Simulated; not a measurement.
# InSe: response to strain, part 2 of 2

InSe is deformed so: equal xx and yy strain of -1 %. What stress and forces result, by LAPW, PAW and all-electron datasets made for the crystal?

DFT PBEsol; a database cell (COD). «Crystal datasets» are all-electron PAW datasets made for this crystal. The steps go on from the part before.

### Step 5. All-electron PAW on datasets made for the crystal

Contents of input.yaml:

```yaml
crystal:
  lattice:
    - [5.8092236498, -2.03445, 0.0]
    - [5.8092236498, 2.03445, 0.0]
    - [-1.5834215392, 0.0, 4.3236564064]
  atoms:
    - { symbol: In, position: [0.884, 0.884, 0.005] }
    - { symbol: In, position: [0.116, 0.116, 0.995] }
    - { symbol: Se, position: [0.66, 0.66, 0.642] }
    - { symbol: Se, position: [0.34, 0.34, 0.358] }
kpoints:
  mp_grid: { grid: [7, 7, 6] }
scf:
  occupations: { method: fermi_dirac, width: 0.02 }
hamiltonian:
  xc: pbesol
  pseudopotentials: { kind: all_electron, datasets: crystal }
output:
  forces: true
  stress: true
  eigenvalues: true
  efg: { contact_densities: true }
```

On the command line:

```console
$ dft run input.yaml --threads 1 --pin off --max-ram 6144MiB --backend cpu --events-out ev --progress --plain --runs-dir out
```

The log of the run:

```text
hamiltonian.pseudopotentials.datasets: crystal makes datasets for this crystal and solves the spheres of its atoms anew in each pass: cutoff 240.0 eV, the density's 960.0 eV; for an error of 0.50 meV an atom under PBE, 2.0 meV for the cell; an energy difference from a run of another recipe may be off by several times the error for the cell, under r2SCAN by more, where some 0.1 meV an atom stays at smaller errors; Se in spheres of 1.207 Å, 6 of its electrons in bands, 10 on its site; In in spheres of 1.355 Å, 13 of its electrons in bands, 8 on its site; only band paths and densities of states list, in semicore columns, the levels of the semicore shells that are solved separately: 3d of Se, 4s of In, 4p of In
In: output.efg is read without spin–orbit coupling, which moves field gradients at and beside such atoms by some per cent and up to a factor of two; PAW files take it under magnetization.noncollinear and magnetization.spin_orbit
Engine: dft
Pseudopotentials: kind: all_electron
Pseudopotential: In, paw, valence charge 21, recommended cutoff 240 eV (normal), Koelling and Harmon's equation, gaussian nucleus
Pseudopotential: Se, paw, valence charge 16, recommended cutoff 240 eV (normal), Koelling and Harmon's equation, gaussian nucleus
Functional definition: PBEsol
  exchange = pbesol_x
  correlation = pbesol_c
Crystal: 4 atoms, lattice volume = 102.199 Å³
Basis set: ecut = 240 eV, 861 PW (Γ), exchange–correlation on 64×64×48 points (8 copies of the dense FFT grid, shifted against one another)
Bands: 23, of which v1, the nominal top of the filled ones, is band 19 counted from 1 (18 counted from 0)
Symmetry: 4 space group operations
Space group: C2/m (ITA 12), of the structure as read, at distance tolerance 4.7e-5 Å
k-points: 88 of 294
Non-local potential: In, projectors of the file, l = 0: 1, l = 1: 1, l = 2: 2
Non-local potential: Se, projectors of the file, l = 0: 1, l = 1: 1
PAW form: soft (Blöchl's): semilocal exchange-correlation on the pseudo side does not see the compensation charge
PAW one-centre angular grid: In, 590 points (default); XC on its mesh's 1863 points in the sphere
PAW one-centre angular grid: Se, 110 points (default); XC on its mesh's 1859 points in the sphere
Initial density: superposition of atomic densities (neutral atoms: chi_scale 0, normalization atom)
Initial wavefunctions: pseudopotential atomic-orbital guess
Functional: x = pbesol(κ = 0.804, μ = 0.12345679012345678), c = pbesol(β = 0.046)
iter 1 solved again at ethr=4.32e-3 eV; its pass at ethr=1.00e-1 eV (dr2=1.64e0 eV) is discarded
SCF iter   1: F=—  HF=-452110.939190 eV  |F-HF|=—  |Δ(HF+E_count)|=         —  Δρ=2.88e-2  dr2=1.56e0  ethr=4.32e-3  ⟨swp⟩=3.2  Hψ=10103  notcnv=0
preconditioner: auto → Resta (q_TF=auto, 2.314 Å⁻¹)  ε∞=4.1  [insulator: Δε(μ)=1.219 eV  Ē_g=12.764 eV  σ=0.020 eV  W_gap=1.00  n_scr=20 (ndim 8)  ℏωp=22.6 eV  f_vac=0.000  D(μ)=0.00/eV (n_scr^D=0)  ε∞_Penn≈4.1]
SCF iter   2: F=—  HF=-452110.575471 eV  |F-HF|=—  |Δ(HF+E_count)|=   3.64e-1  Δρ=1.44e-2  dr2=2.76e-1  ethr=4.11e-3  ⟨swp⟩=3.1  Hψ=4435  notcnv=0  defer=1
iter 3 solved again at ethr=4.60e-5 eV; its pass at ethr=7.25e-4 eV (dr2=1.75e-2 eV) is discarded
SCF iter   3: F=—  HF=-452110.517032 eV  |F-HF|=—  |Δ(HF+E_count)|=   5.84e-2  Δρ=4.41e-3  dr2=1.77e-2  ethr=4.60e-5  ⟨swp⟩=2.7  Hψ=9563  notcnv=0  defer=12
SCF iter   4: F=—  HF=-452110.514156 eV  |F-HF|=—  |Δ(HF+E_count)|=   2.88e-3  Δρ=1.77e-3  dr2=2.43e-3  ethr=4.60e-5  ⟨swp⟩=3.2  Hψ=4453  notcnv=0  defer=12
SCF iter   5: F=—  HF=-452110.514883 eV  |F-HF|=—  |Δ(HF+E_count)|=   7.27e-4  Δρ=3.58e-4  dr2=1.53e-4  ethr=6.39e-6  ⟨swp⟩=3.1  Hψ=3983  notcnv=0  defer=7
SCF iter   6: F=—  HF=-452110.514812 eV  |F-HF|=—  |Δ(HF+E_count)|=   7.11e-5  Δρ=1.94e-4  dr2=3.85e-5  ethr=4.02e-7  ⟨swp⟩=3.1  Hψ=6111  notcnv=0  defer=4
SCF iter   7: F=—  HF=-452110.514802 eV  |F-HF|=—  |Δ(HF+E_count)|=   9.83e-6  Δρ=4.83e-5  dr2=2.91e-6  ethr=1.01e-7  ⟨swp⟩=3.0  Hψ=4934  notcnv=0  defer=2
SCF iter   8: F=—  HF=-452110.514803 eV  |F-HF|=—  |Δ(HF+E_count)|=   7.20e-7  Δρ=1.27e-5  dr2=1.30e-7  ethr=7.65e-9  ⟨swp⟩=3.0  Hψ=4977  notcnv=0  defer=2
SCF iter   9: F=-452110.514803 eV  HF=-452110.514803 eV  |F-HF|=7.04e-9  |Δ(HF+E_count)|=   8.27e-8  Δρ=3.95e-6  dr2=1.51e-8  ethr=3.43e-10  ⟨swp⟩=3.0  Hψ=4207  notcnv=0  defer=2
SCF 1 converged in 9 iterations: F = -452110.514803 eV  dr2 = 1.51e-8
  Residual-converged pass: ⟨swp⟩=3.5  Hψ=4536  notcnv=0  max |occ|·‖R‖ = 6.7e-6 eV (tolerance 6.7e-6 eV)  dr2=1.53e-8  dr2_onsite=7.95e-9  max |Δocc| = 5.9e-16
SCF converged after 9 iterations
Free energy (F): -452110.514803 eV
Harris-Foulkes:  -452110.514803 eV  (|F-HF|=7.04e-9)
Internal energy: -452110.514803 eV  (E = F + TS)
E sigma→0 (E₀):  -452110.514803 eV
Past the cutoff: the bands carry plane waves up to 1.75 times it, of which those up to 1.5 times it add -0.000332 eV an atom, each by itself; the spheres take 0.000752 eV an atom off the energy for waves past 1.75 times it
By the cutoff:   a pressure is off by up to 0.010 GPa (1.2 times the spheres' own share and the shells' term, over an atom's volume, and 0.004 GPa: a bound that held against runs at twice the plane waves)
Past the cutoffs: a stress includes 0.0039 GPa for waves and charges beyond them, in addition to the slope of what the spheres take
In the spheres:  the bands' charges fall short by 4.8e-7 e at most (sound up to 1e-3), those of shells solved beside the bands by 5.2e-8 e (sound up to 5e-4)
Fermi energy:    11.095140 eV
--- Per-component energies (eV) ---
  The terms above E_closure are by the made datasets' own strengths, without shells solved beside the bands.
--- Forces (eV/Å), atoms counted from 1 ---
  atom   1  In    -0.16550666     0.00000000     0.54785132
  atom   2  In     0.16550666     0.00000000    -0.54785132
  atom   3  Se    -0.74380475     0.00000000    -0.11626339
  atom   4  Se     0.74380475     0.00000000     0.11626339
  max |Σ_I F_I| component: 1.11e-16 eV/Å
--- Stress (GPa, compression-positive) ---
        3.768962       0.000000       2.337885
        0.000000      -0.425201       0.000000
        2.337885       0.000000       0.148409
  P = ⅓ Tr σ = 1.1641 GPa (11.641 kbar)
  It holds what live shells' own plane waves past their cutoff add
--- PAW observables at the nuclei: V_zz in 10²¹ V/m², potentials from the cell's mean, atoms counted from 1 ---
  atom   1  In V_zz =   -18.480401   η = 0.0747   by run symmetry: allowed
            electrostatic potential = -7935.664095 V   contact ρ = 1131304.250007 e/Å³
  atom   2  In V_zz =   -18.480401   η = 0.0747   by run symmetry: allowed
            electrostatic potential = -7935.664095 V   contact ρ = 1131304.250007 e/Å³
  atom   3  Se V_zz =    +7.409164   η = 0.2559   by run symmetry: allowed
            electrostatic potential = -4710.050145 V   contact ρ = 262471.327106 e/Å³
  atom   4  Se V_zz =    +7.409164   η = 0.2559   by run symmetry: allowed
            electrostatic potential = -4710.050145 V   contact ρ = 262471.327106 e/Å³
--- Band table (eV; the first three rows and the last of 88) ---
  k-point 0: bands = ["-4.1024", "-4.0574", "-3.7224", "-3.6954", "-3.6463", "-3.6418", "-3.6187", "-3.5523", "-3.5292", "-3.3707", "-2.9701", "-0.8612", "5.8424", "6.4130", "6.5548", "7.7207", "8.3002", "8.7494", "9.4706", "13.4888"]
  k-point 1: bands = ["-4.1091", "-4.0587", "-3.7232", "-3.6867", "-3.6470", "-3.6455", "-3.6203", "-3.5414", "-3.5286", "-3.3707", "-2.8374", "-1.0017", "5.2435", "6.1277", "6.7038", "8.2491", "8.4158", "9.4931", "9.5296", "13.0836"]
  k-point 2: bands = ["-4.1181", "-4.0614", "-3.7250", "-3.6752", "-3.6520", "-3.6448", "-3.6240", "-3.5275", "-3.5261", "-3.3695", "-2.4655", "-1.3856", "4.4955", "5.5361", "7.4765", "8.7277", "9.1259", "9.5583", "10.1488", "12.1422"]
  k-point 87: bands = ["-4.1607", "-3.8686", "-3.8535", "-3.7957", "-3.7084", "-3.6166", "-3.6128", "-3.5771", "-3.4506", "-3.3446", "-2.1281", "-1.3948", "4.1867", "5.1160", "7.5384", "8.0044", "9.2755", "9.3619", "10.3493", "12.5545"]
```

It took 29 s on 1 thread of Arm Neoverse V1, shared host; peak memory 0.78 GiB.

Read from it: pressure 1.16 GPa; gap on the k mesh 0.96 eV; largest force 0.753 eV/Å; Vzz In1 -18.48 (η = 0.07), Se3 7.41 (η = 0.26) (10²¹ V/m²).

### Step 6. Stress and forces compared

Stress (GPa, compression positive):

```csv
method,xx,yy,zz,yz,xz,xy
LAPW,3.77,-0.42,0.15,0.00,2.34,0.00
PAW,3.76,-0.44,0.14,0.00,2.34,0.00
crystal datasets,3.77,-0.43,0.15,0.00,2.34,0.00
```

Forces (eV/Å):

```csv
atom,LAPW x,LAPW y,LAPW z,PAW x,PAW y,PAW z,crystal datasets x,crystal datasets y,crystal datasets z
In1,-0.166,0.000,0.548,-0.166,0.000,0.548,-0.166,0.000,0.548
In2,0.166,0.000,-0.548,0.166,0.000,-0.548,0.166,0.000,-0.548
Se3,-0.744,0.000,-0.116,-0.744,0.000,-0.115,-0.744,0.000,-0.116
Se4,0.744,0.000,0.116,0.744,0.000,0.115,0.744,0.000,0.116
```

| method | pressure (GPa) | gap on the k mesh (eV) | largest force (eV/Å) | Vzz In1 (10²¹ V/m²) | Vzz Se3 (10²¹ V/m²) | SCF cycles, all passes |
| --- | --- | --- | --- | --- | --- | --- |
| LAPW | 1.16 | 0.96 | 0.753 | – | – | 9 |
| PAW | 1.15 | 0.96 | 0.753 | -18.53 | 7.34 | 6 |
| crystal datasets | 1.16 | 0.96 | 0.753 | -18.48 | 7.41 | 9 |

### Step 7. Outcome

The summary covers parts 1 to 2.

```
                                 quantity                                           value
                                 pressure  LAPW 1.16, PAW 1.15, crystal datasets 1.16 GPa
largest shear or deviatoric stress (LAPW)                                        2.60 GPa
```

The largest part of the stress beyond the pressure is 2.60 GPa in size, in the xx component; the atoms are carried along and not relaxed. No run of the undeformed cell stands beside it, so the pressure holds what the given cell had before the change. PAW: stress within 0.01 GPa of LAPW, forces within 1 meV/Å. Crystal datasets: stress within 0.01 GPa of LAPW, forces within 1 meV/Å.
